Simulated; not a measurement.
# GaP: a test of stability by relaxation

The task, for GaP: disturb the structure and relax it again.

Computed with an electronic-structure code (DFT PBE, scalar-relativistic, plane waves, PAW, unless a step's input says otherwise).

2 further runs of the same task are left out: 2 set aside as unsound or not needed.

## (1) Starting point

Symmetry: F-43m, No. 216, cubic system. Conventional cell: a = 5.505 Å, b = 5.505 Å, c = 5.505 Å, α = 90.00°, β = 90.00°, γ = 90.00°. Ga (site symmetry -43m) has 4 P at 2.38 Å as nearest neighbours. P (site symmetry -43m) is surrounded by 4 Ga at 2.38 Å.

Structure file:

```
Ga P
1.0
     0.00000   -2.75254   -2.75254
     0.00000    2.75254   -2.75254
     5.50507    0.00000    0.00000
Ga P
2 2
Direct
  0.50000 0.50000 0.50000
  0.00000 0.00000 0.00000
  0.00000 0.50000 0.25000
  0.50000 0.00000 0.75000
```

It is built from the cell relaxed beforehand with the same method (20.85 Å³/atom).

## (2) The undisturbed cell

Input file input.yaml:

```yaml
crystal:
  lattice:
    - [0.0, -2.7525368107, -2.7525368107]
    - [0.0, 2.7525368107, -2.7525368107]
    - [5.5050736214, 0.0, 0.0]
  atoms:
    - { symbol: Ga, position: [0.5, 0.5, 0.5] }
    - { symbol: Ga, position: [0.0, 0.0, 0.0] }
    - { symbol: P, position: [1.0, 0.5, 0.25] }
    - { symbol: P, position: [0.5, 0.0, 0.75] }
basis:
  ecutwfc: 420
kpoints:
  mp_grid: { grid: [6, 6, 4] }
hamiltonian:
  xc: pbe
scf:
  occupations: { method: gaussian, width: 0.05 }
output:
  forces: true
  stress: true
  eigenvalues: true
  write_density: true
  write_potential: true
  elf: true
  volumetric_format: npy
```

Started as:

```console
> dft run input.yaml --threads 1 --pin off --max-ram 2560MiB --backend cpu --events-out ev --progress --plain --runs-dir out
```

Output, shortened:

```text
Warning: RAYON_NUM_THREADS=1 ignored (pool sized by the plan → 1); use --threads N
[...]
Pseudopotentials: kind: paw
Pseudopotential: Ga, paw, valence charge 13, recommended cutoff 420 eV (normal), Ga.paw
Pseudopotential: P, paw, valence charge 5, recommended cutoff 420 eV (normal), P.paw
Functional definition: PBE
[...]
Crystal: 4 atoms, lattice volume = 83.418 Å³
Basis set: ecut = 420 eV, 1659 PW (Γ), exchange–correlation on 54×54×80 points (8 copies of the dense FFT grid, shifted against one another)
Bands: 22, of which v1, the nominal top of the filled ones, is band 18 counted from 1 (17 counted from 0)
Symmetry: 16 space group operations
Space group: F-43m (ITA 216), of the structure as read, at distance tolerance 4.4e-5 Å
k-points: 30 of 144 (time reversal used)
[...]
SCF iter   1: F=—  HF=-9079.111147 eV  |F-HF|=—  |Δ(HF+E_count)|=         —  Δρ=1.44e-3  dr2=2.66e-3  ethr=1.77e-3  ⟨swp⟩=6.5  Hψ=3302  notcnv=0
[...]
SCF iter   7: F=-9079.108441 eV  HF=-9079.108441 eV  |F-HF|=1.46e-10  |Δ(HF+E_count)|=   1.31e-7  Δρ=1.50e-6  dr2=1.69e-9  ethr=2.78e-10  ⟨swp⟩=11.5  Hψ=4997  notcnv=0
[...]
SCF converged after 7 iterations
Free energy (F): -9079.108441 eV
[...]
E sigma→0 (E₀):  -9079.108441 eV
Fermi energy:    7.506042 eV
[...]
--- Forces (eV/Å), atoms counted from 1 ---
  atom   1  Ga     0.00000000     0.00000000    -0.00000000
  atom   2  Ga     0.00000000     0.00000000    -0.00000000
  atom   3  P     -0.00000000    -0.00000000     0.00000000
  atom   4  P     -0.00000000    -0.00000000     0.00000000
[...]
--- Stress (GPa, compression-positive) ---
       -0.049589       0.000000      -0.000000
        0.000000       0.093459       0.000000
       -0.000000       0.000000       0.093459
  P = ⅓ Tr σ = 0.0458 GPa (0.458 kbar)
--- Band table (eV; the first three rows and the last of 30) ---
  k-point 0: bands = ["-7.8778", "-7.7713", "-7.7713", "-7.7707", "-7.7125", "-7.7120", "-7.7120", "-7.6809", "-7.6799", "-7.6602", "-5.5565", "-2.7270", "0.0983", "4.1343", "4.1343", "6.7143", "6.7152", "6.7152", "8.2974", "8.4305", "8.5633", "10.6058"]
[...]
```

It took 4.5 s on 1 thread of Oxide Virtual Turin-like (Zen 5), shared host; peak memory 0.38 GiB.

The maps below are laid out on this run's own conventional cell (a, b, c = 5.505, 5.505, 5.505 Å).

Density in a lattice plane of the grid's cell (edges 5.51 and 5.51 Å, at 0.000 of the third edge), which holds Ga.

Values in e/Å³, 12 rows by 12 columns:
```
 7.68  1.76  0.34  0.14  0.07  0.03  0.02  0.03  0.07  0.14  0.34  1.76
 0.45  0.34  0.23  0.16  0.10  0.07  0.05  0.07  0.10  0.16  0.23  0.34
 0.13  0.14  0.16  0.17  0.16  0.14  0.13  0.14  0.16  0.17  0.16  0.14
 0.05  0.07  0.10  0.16  0.23  0.34  0.45  0.34  0.23  0.16  0.10  0.07
 0.02  0.03  0.07  0.14  0.34  1.76  7.68  1.76  0.34  0.14  0.07  0.03
 0.01  0.02  0.06  0.14  0.46  7.41 52.38  7.41  0.46  0.14  0.06  0.02
 0.02  0.03  0.07  0.14  0.34  1.76  7.68  1.76  0.34  0.14  0.07  0.03
 0.05  0.07  0.10  0.16  0.23  0.34  0.45  0.34  0.23  0.16  0.10  0.07
 0.13  0.14  0.16  0.17  0.16  0.14  0.13  0.14  0.16  0.17  0.16  0.14
 0.45  0.34  0.23  0.16  0.10  0.07  0.05  0.07  0.10  0.16  0.23  0.34
 7.68  1.76  0.34  0.14  0.07  0.03  0.02  0.03  0.07  0.14  0.34  1.76
52.38  7.41  0.46  0.14  0.06  0.02  0.01  0.02  0.06  0.14  0.46  7.41
```
Columns run along the first of these edges and rows up along the second, over one cell in 12 and 12 even steps from the bottom left corner. Atoms in the plane (fractional): Ga at (0.50, 0.50), Ga at (0.00, 0.00).

ELF in the same plane.

Values, 12 rows by 12 columns:
```
0.07 0.17 0.29 0.34 0.15 0.05 0.02 0.05 0.15 0.34 0.29 0.17
0.24 0.29 0.48 0.50 0.33 0.15 0.08 0.15 0.33 0.50 0.48 0.29
0.24 0.34 0.50 0.55 0.50 0.34 0.24 0.34 0.50 0.55 0.50 0.34
0.08 0.15 0.33 0.50 0.48 0.29 0.24 0.29 0.48 0.50 0.33 0.15
0.02 0.05 0.15 0.34 0.29 0.17 0.07 0.17 0.29 0.34 0.15 0.05
0.01 0.02 0.08 0.24 0.24 0.07 0.27 0.07 0.24 0.24 0.08 0.02
0.02 0.05 0.15 0.34 0.29 0.17 0.07 0.17 0.29 0.34 0.15 0.05
0.08 0.15 0.33 0.50 0.48 0.29 0.24 0.29 0.48 0.50 0.33 0.15
0.24 0.34 0.50 0.55 0.50 0.34 0.24 0.34 0.50 0.55 0.50 0.34
0.24 0.29 0.48 0.50 0.33 0.15 0.08 0.15 0.33 0.50 0.48 0.29
0.07 0.17 0.29 0.34 0.15 0.05 0.02 0.05 0.15 0.34 0.29 0.17
0.46 0.07 0.24 0.24 0.08 0.02 0.01 0.02 0.08 0.24 0.24 0.07
```
Columns run along the first of these edges and rows up along the second, over one cell in 12 and 12 even steps from the bottom left corner. Atoms in the plane (fractional): Ga at (0.50, 0.50), Ga at (0.00, 0.00).

Both are smooth fields of the valence electrons: close to the nuclei they are not physical.

Maxima of ELF outside the ion cores: 0.91 on the P–Ga line, 0.9 Å from P.

The cell is repeated 2 times, 4 atoms in all. The reference gives a free energy of -9079.1084 eV, pressure 0.05 GPa, largest force 0.000 eV/Å and gap on the mesh 1.58 eV.

## (3) The disturbance

All atoms moved at random, sigma 0.4 Å a component, cell strained at random, sigma 0.06. Displacements in the unstrained cell, with the mean shift removed:

```
atom  ux (Å)  uy (Å)  uz (Å)
 Ga1  -0.053  -0.087  -0.323
 Ga2  -0.695  -0.227  -0.126
  P3   0.662  -0.353   0.285
  P4   0.085   0.667   0.164
```

Strain (xx, yy, zz, yz, xz, xy; engineering shear): (-0.0043, 0.0851, 0.0498, 0.2694, 0.2053, -0.0792).

## (4) Single point of the disturbed structure

Input file input.yaml:

```yaml
crystal:
  lattice:
    - [-0.1734343027, -3.3574786254, -3.2605178532]
    - [-0.3915571114, 2.615896387, -2.5189356148]
    - [5.4813732968, -0.2181228087, 0.5649914141]
  atoms:
    - { symbol: Ga, position: [0.5744285901, 0.5428337222, 0.4904424131] }
    - { symbol: Ga, position: [0.0640415163, -0.0182910596, -0.1262597484] }
    - { symbol: P, position: [1.0123896427, 0.3840515573, 0.3703127446] }
    - { symbol: P, position: [0.349140251, 0.0914057801, 0.7655045907] }
basis:
  ecutwfc: 420
kpoints:
  mp_grid: { grid: [6, 6, 4] }
hamiltonian:
  xc: pbe
scf:
  occupations: { method: gaussian, width: 0.05 }
output:
  forces: true
  stress: true
  eigenvalues: true
```

Started as:

```console
> dft run input.yaml --threads 1 --pin off --max-ram 2560MiB --backend cpu --events-out ev --progress --plain --runs-dir out
```

Output, shortened:

```text
Warning: RAYON_NUM_THREADS=1 ignored (pool sized by the plan → 1); use --threads N
[...]
[... 4 set-up lines as earlier in the session ...]
[...]
Crystal: 4 atoms, lattice volume = 91.927 Å³
Basis set: ecut = 420 eV, 1785 PW (Γ), exchange–correlation on 64×50×80 points (8 copies of the dense FFT grid, shifted against one another)
Bands: 22, of which v1, the nominal top of the filled ones, is band 18 counted from 1 (17 counted from 0)
Symmetry: 1 space group operations
Space group: P1 (ITA 1), of the structure as read, at distance tolerance 4.5e-5 Å
k-points: 76 of 144 (time reversal used)
[...]
SCF iter   1: F=—  HF=-9067.943940 eV  |F-HF|=—  |Δ(HF+E_count)|=         —  Δρ=5.91e-3  dr2=4.60e-2  ethr=1.77e-3  ⟨swp⟩=7.2  Hψ=9603  notcnv=0
[...]
SCF iter   8: F=-9067.932309 eV  HF=-9067.932309 eV  |F-HF|=1.01e-8  |Δ(HF+E_count)|=   2.91e-8  Δρ=3.79e-6  dr2=1.68e-8  ethr=2.78e-10  ⟨swp⟩=7.5  Hψ=7787  notcnv=0
[...]
SCF converged after 8 iterations
Free energy (F): -9067.932309 eV
[...]
E sigma→0 (E₀):  -9067.930267 eV
Entropy (-TS):   -0.004083 eV (-1.021 meV/atom)
Fermi energy:    5.877817 eV
[...]
--- Forces (eV/Å), atoms counted from 1 ---
  atom   1  Ga     0.64293650     1.24847704     0.94607150
  atom   2  Ga    14.96539341    13.52876414    25.40737203
  atom   3  P     -1.44560264    -1.22688238    -0.11461880
  atom   4  P    -14.16275781   -13.55039204   -26.23889979
[...]
--- Stress (GPa, compression-positive) ---
       11.378364      13.944250      29.951259
       13.944250      13.147542      29.428460
       29.951259      29.428460      54.338527
  P = ⅓ Tr σ = 26.2881 GPa (262.881 kbar)
--- Band table (eV; the first three rows and the last of 76) ---
[... band rows left out ...]
[...]
```

It took 11 s on 1 thread of Oxide Virtual Turin-like (Zen 5), shared host; peak memory 0.44 GiB.

[end of part 1 of 2]
